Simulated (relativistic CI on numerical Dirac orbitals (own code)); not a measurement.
**Bi V (Bi⁴⁺): levels and lines**

The task is the spectrum of Bi⁴⁺: levels, purity of their labels, lifetimes and lines; further runs change one setting each.

Program: relativistic CI on numerical Dirac orbitals (own code) version 4. Level of theory: Dirac-Coulomb-Breit CI, KLI orbitals optimised for each configuration, model QED (radiative potential, 1s self-energy scaled to tabulated hydrogen-like ionisation energies), valence Slater integrals scaled by 0.85, P86 correlation energy added to each configuration. These are calculated values, not measurements, unless marked.

**1. Starting point**

- ion: Bi⁴⁺ (Bi V)
- nuclear charge: 83
- electrons: 79
- isotope: A = 209
- first configuration typed: [Xe] 4f14 5d10 6s

Outer shells as boxes (Hund's rule):

first configuration typed
```
[Xe] core
4f [↑↓][↑↓][↑↓][↑↓][↑↓][↑↓][↑↓]
5d [↑↓][↑↓][↑↓][↑↓][↑↓]
6s [↑ ]
```

**2. Base run**

Settings, as recorded:

```ini
atom Bi  Z=83  charge=4  electrons=79
nucleus A=209  rms_radius_fm=5.5211
hamiltonian dirac-coulomb  breit=on  qed=on  c_scale=1
orbitals kli  potential=per-configuration
slater_scale 0.85
correlation p86
mixing on
configurations
  [Xe] 4f14 5d10 6s
  [Xe] 4f14 5d10 6p
  [Xe] 4f14 5d10 6d
  [Xe] 4f14 5d9 6s2
  [Xe] 4f14 5d10 6f
  [Xe] 4f14 5d10 7s
  [Xe] 4f14 5d9 5f 6s
  [Xe] 4f14 5d10 5f
  [Xe] 4f14 5d9 6s 6p
  [Xe] 4f14 5d10 7p
  [Xe] 4f14 5d9 5g 6s
  [Xe] 4f14 5d10 7d
  [Xe] 4f14 5d10 8s
end
```

Launch:

```sh
> python run_levels.py task.json out
```

The settings of every run stand in task.json; they run in order.

**4. Slater integrals scaled by 1**

Changes to the settings of step 2:

```diff
@@ -4,3 +4,3 @@
 orbitals kli  potential=per-configuration
-slater_scale 0.85
+slater_scale 1
 correlation p86
```

**5. Correlation estimate lda-sx**

Changes to the settings of step 4:

```diff
@@ -4,4 +4,4 @@
 orbitals kli  potential=per-configuration
-slater_scale 1
-correlation p86
+slater_scale 0.85
+correlation lda-sx
 mixing on
```

**6. Without QED terms**

Changes to the settings of step 5:

```diff
@@ -2,6 +2,6 @@
 nucleus A=209  rms_radius_fm=5.5211
-hamiltonian dirac-coulomb  breit=on  qed=on  c_scale=1
+hamiltonian dirac-coulomb  breit=on  qed=off  c_scale=1
 orbitals kli  potential=per-configuration
 slater_scale 0.85
-correlation lda-sx
+correlation p86
 mixing on
```

**7. Without the Breit term**

Changes to the settings of step 6:

```diff
@@ -2,3 +2,3 @@
 nucleus A=209  rms_radius_fm=5.5211
-hamiltonian dirac-coulomb  breit=on  qed=off  c_scale=1
+hamiltonian dirac-coulomb  breit=off  qed=on  c_scale=1
 orbitals kli  potential=per-configuration
```

(Steps that only read results are left out.)

What does the calculation give? Wanted: lowest level; first excitation; lowest level of the other parity; fastest E1 line; ionisation energy; mean error of paired levels.

The runs gave:

| run | time | mean size of shift, levels followed (cm⁻¹) | lowest level | ionisation energy (eV) | mean error to measured (cm⁻¹) |
| --- | --- | --- | --- | --- | --- |
| main run | 1.3 s | 0 | 6s 2S1/2 | 55.111 | 14582 |
| Slater integrals scaled by 1 | 1.3 s | 1066 | 6s 2S1/2 | 55.111 | 14737 |
| correlation estimate lda-sx | 1.3 s | 854 | 6s 2S1/2 | 55.497 | 12105 |
| without QED terms | 1.2 s | 352 | 6s 2S1/2 | 55.173 | 14125 |
| without the Breit term | 1.2 s | 405 | 6s 2S1/2 | 55.153 | 14411 |

The measured ionisation energy (NIST) is 54.856 eV.

| quantity | value |
| --- | --- |
| lowest level | 6s 2S1/2 |
| first excitation | 6p 2P°1/2, 85103 cm⁻¹ |
| lowest level of the other parity | 6p 2P°1/2, 85103 cm⁻¹ |
| levels in the model | 119 |
| fastest E1 line (by rate) to the lowest level among the lowest 77 of 119 levels | 24.36 nm, from 5d9 6s 5f 4D°3/2 + 2D° |
| ionisation energy | 55.111 eV |
| ionisation energy, measured (NIST) | 54.856 eV |
| mean error of paired levels | 14582 cm⁻¹ over 12 |

In words: The lowest level is 6s 2S1/2, 100 % pure in LS and 100 % in jj coupling; over the low levels the means are 83 and 95 %, so jj coupling describes them better. The ionisation energy from the two ground configurations alone is 0.47 % above the measured value. The largest mover is «Slater integrals scaled by 1» (1066 cm⁻¹ on average). The run «correlation estimate lda-sx» comes nearer the measured levels than the main run (12105 against 14582 cm⁻¹). The scale of 0.85 was itself chosen against such measured levels. Low levels that differ in the count of f electrons can be misplaced by several ten thousand cm⁻¹. Lifetimes count radiative decay inside the model alone.

**Sources of the measured values.**

From NIST: ionisation energy of Bi⁴⁺ 54.856 ± 0.025 eV.

Time and hardware: 5 timed runs behind this took 1.2 to 1.3 s of wall time each (median 1.3 s), on one thread of Intel Xeon Platinum 8488C (Sapphire Rapids). The hosts were shared with other jobs, which can slow a run.
